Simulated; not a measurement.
Program: an electronic-structure code.

input.yaml

```yaml
crystal:
  lattice:
    - [7.006836, 0.0, 0.0]
    - [-3.503418, 8.107383, 0.0]
    - [0.0, 0.0, 20.229715]
  atoms:
    - { symbol: Si, position: [0.0, 0.0, 0.0494322] }
    - { symbol: Si, position: [0.7158891, 0.88108045, 0.17720917] }
    - { symbol: O, position: [0.9049422, 0.9630983, 0.1231146] }
    - { symbol: O, position: [0.1598144, 0.6664149, 0.0840702] }
    - { symbol: O, position: [0.53829008, 0.72262015, 0.14357428] }
    - { symbol: O, position: [0.62630808, 0.02688435, 0.1930378] }
    - { symbol: Si, position: [0.29024065, 0.60564476, 0.12953125] }
    - { symbol: Si, position: [0.3983417, 0.2966834, 0.0884766] }
    - { symbol: O, position: [0.20514267, 0.52657549, 0.20353381] }
    - { symbol: O, position: [0.58869161, 0.28317105, 0.12696273] }
    - { symbol: O, position: [0.2385273, 0.1302685, 0.0538386] }
    - { symbol: O, position: [0.2900829, 0.4269519, 0.092883] }
    - { symbol: Si, position: [0.61487497, 0.2042449, 0.20077844] }
    - { symbol: Si, position: [0.24025307, 0.14134946, 0.30090711] }
    - { symbol: O, position: [0.40196816, 0.19237355, 0.23995697] }
    - { symbol: O, position: [0.81196402, 0.83291611, 0.24192392] }
    - { symbol: O, position: [0.13916285, 0.95151822, 0.31735872] }
    - { symbol: O, position: [0.0615618, 0.21957212, 0.30217311] }
    - { symbol: Si, position: [0.90643803, 0.7806517, 0.30989001] }
    - { symbol: Si, position: [1.03189347, 0.48312573, 0.26013699] }
    - { symbol: O, position: [0.76723992, 0.74130678, 0.3723501] }
    - { symbol: O, position: [0.11837367, 0.39349877, 0.32202778] }
    - { symbol: O, position: [0.80986468, 0.34107959, 0.23625215] }
    - { symbol: O, position: [0.9996771, 0.64002321, 0.2887043] }
    - { symbol: Si, position: [0.44073628, 1.07415027, 0.45777299] }
    - { symbol: Cl, position: [0.5724708, 0.93558042, 0.41466074] }
    - { symbol: Cl, position: [0.44581835, 1.26844767, 0.38610647] }
    - { symbol: Cl, position: [0.14242298, 0.95536012, 0.48491851] }
    - { symbol: Cl, position: [0.61662211, 1.22346492, 0.53006341] }
basis:
  ecutwfc: 420.0
kpoints:
  mp_grid: { grid: [2, 2, 1] }
hamiltonian:
  xc: pbe
  pseudopotentials: { kind: paw, paw: { folder: soft_1 } }
scf:
  occupations: { method: gaussian, width: 0.02 }
  lower_state_search: "off"
  max_iter: 94
neb:
  images: 3
  f_tol: 0.05
  max_iterations: 8
  order_check: false
  spring: 0.05
  optimiser: fire
  constraints: [{ sites: [0, 2, 3, 7, 10, 11] }]
  final_atoms:
    - { symbol: Si, position: [0.0, 0.0, 0.04943223] }
    - { symbol: Si, position: [0.696815, 0.88600125, 0.16966045] }
    - { symbol: O, position: [0.90494222, 0.96309836, 0.12311463] }
    - { symbol: O, position: [0.15981442, 0.66641495, 0.08407025] }
    - { symbol: O, position: [0.54601191, 0.71800626, 0.13564781] }
    - { symbol: O, position: [0.5934742, 0.02278491, 0.17429449] }
    - { symbol: Si, position: [0.29372874, 0.60582906, 0.12807435] }
    - { symbol: Si, position: [0.39834169, 0.29668341, 0.08847662] }
    - { symbol: O, position: [0.22966737, 0.54389633, 0.20652885] }
    - { symbol: O, position: [0.60495292, 0.30182382, 0.12189522] }
    - { symbol: O, position: [0.2385273, 0.13026848, 0.05383861] }
    - { symbol: O, position: [0.29008288, 0.42695189, 0.09288299] }
    - { symbol: Si, position: [0.63065377, 0.20943891, 0.19231418] }
    - { symbol: Si, position: [0.24524604, 0.12592401, 0.28695297] }
    - { symbol: O, position: [0.44515473, 0.21579117, 0.23953786] }
    - { symbol: O, position: [0.75947728, 0.85964459, 0.2455157] }
    - { symbol: O, position: [0.15676181, 0.93072504, 0.27088532] }
    - { symbol: O, position: [0.15413055, 0.21585214, 0.33313932] }
    - { symbol: Si, position: [0.91856885, 0.78390555, 0.27483269] }
    - { symbol: Si, position: [1.01468206, 0.49905308, 0.24589859] }
    - { symbol: O, position: [0.87088537, 0.7204511, 0.35135122] }
    - { symbol: O, position: [0.04336962, 0.50697218, 0.32628176] }
    - { symbol: O, position: [0.8548499, 0.31300416, 0.22308567] }
    - { symbol: O, position: [0.90836105, 0.63028651, 0.22829053] }
    - { symbol: Si, position: [-0.05775587, 0.58022486, 0.3845397] }
    - { symbol: Cl, position: [0.13291634, 1.25216957, 0.52940654] }
    - { symbol: Cl, position: [0.13496259, 1.03280754, 0.50425648] }
    - { symbol: Cl, position: [-0.30990342, 0.40049656, 0.42583381] }
```

Launched with:

```bash
$ dft run input.yaml --threads 4 --pin off --max-ram 10240MiB --backend cpu --events-out ev --progress --plain --runs-dir out
```

**Question.** What happens when this is run?

**Answer.** The program refused the input.

```
Error: invalid value for `neb.final_atoms`: lists 28 atoms but crystal.atoms has 29 — the final endpoint must contain the same atoms in the same order
```

Time and hardware: the PBE path search behind this (29 atoms in its input) lasted 0.02 s of wall time on 4 threads of Arm Neoverse V2. The host was shared with other jobs. The program was a development build.
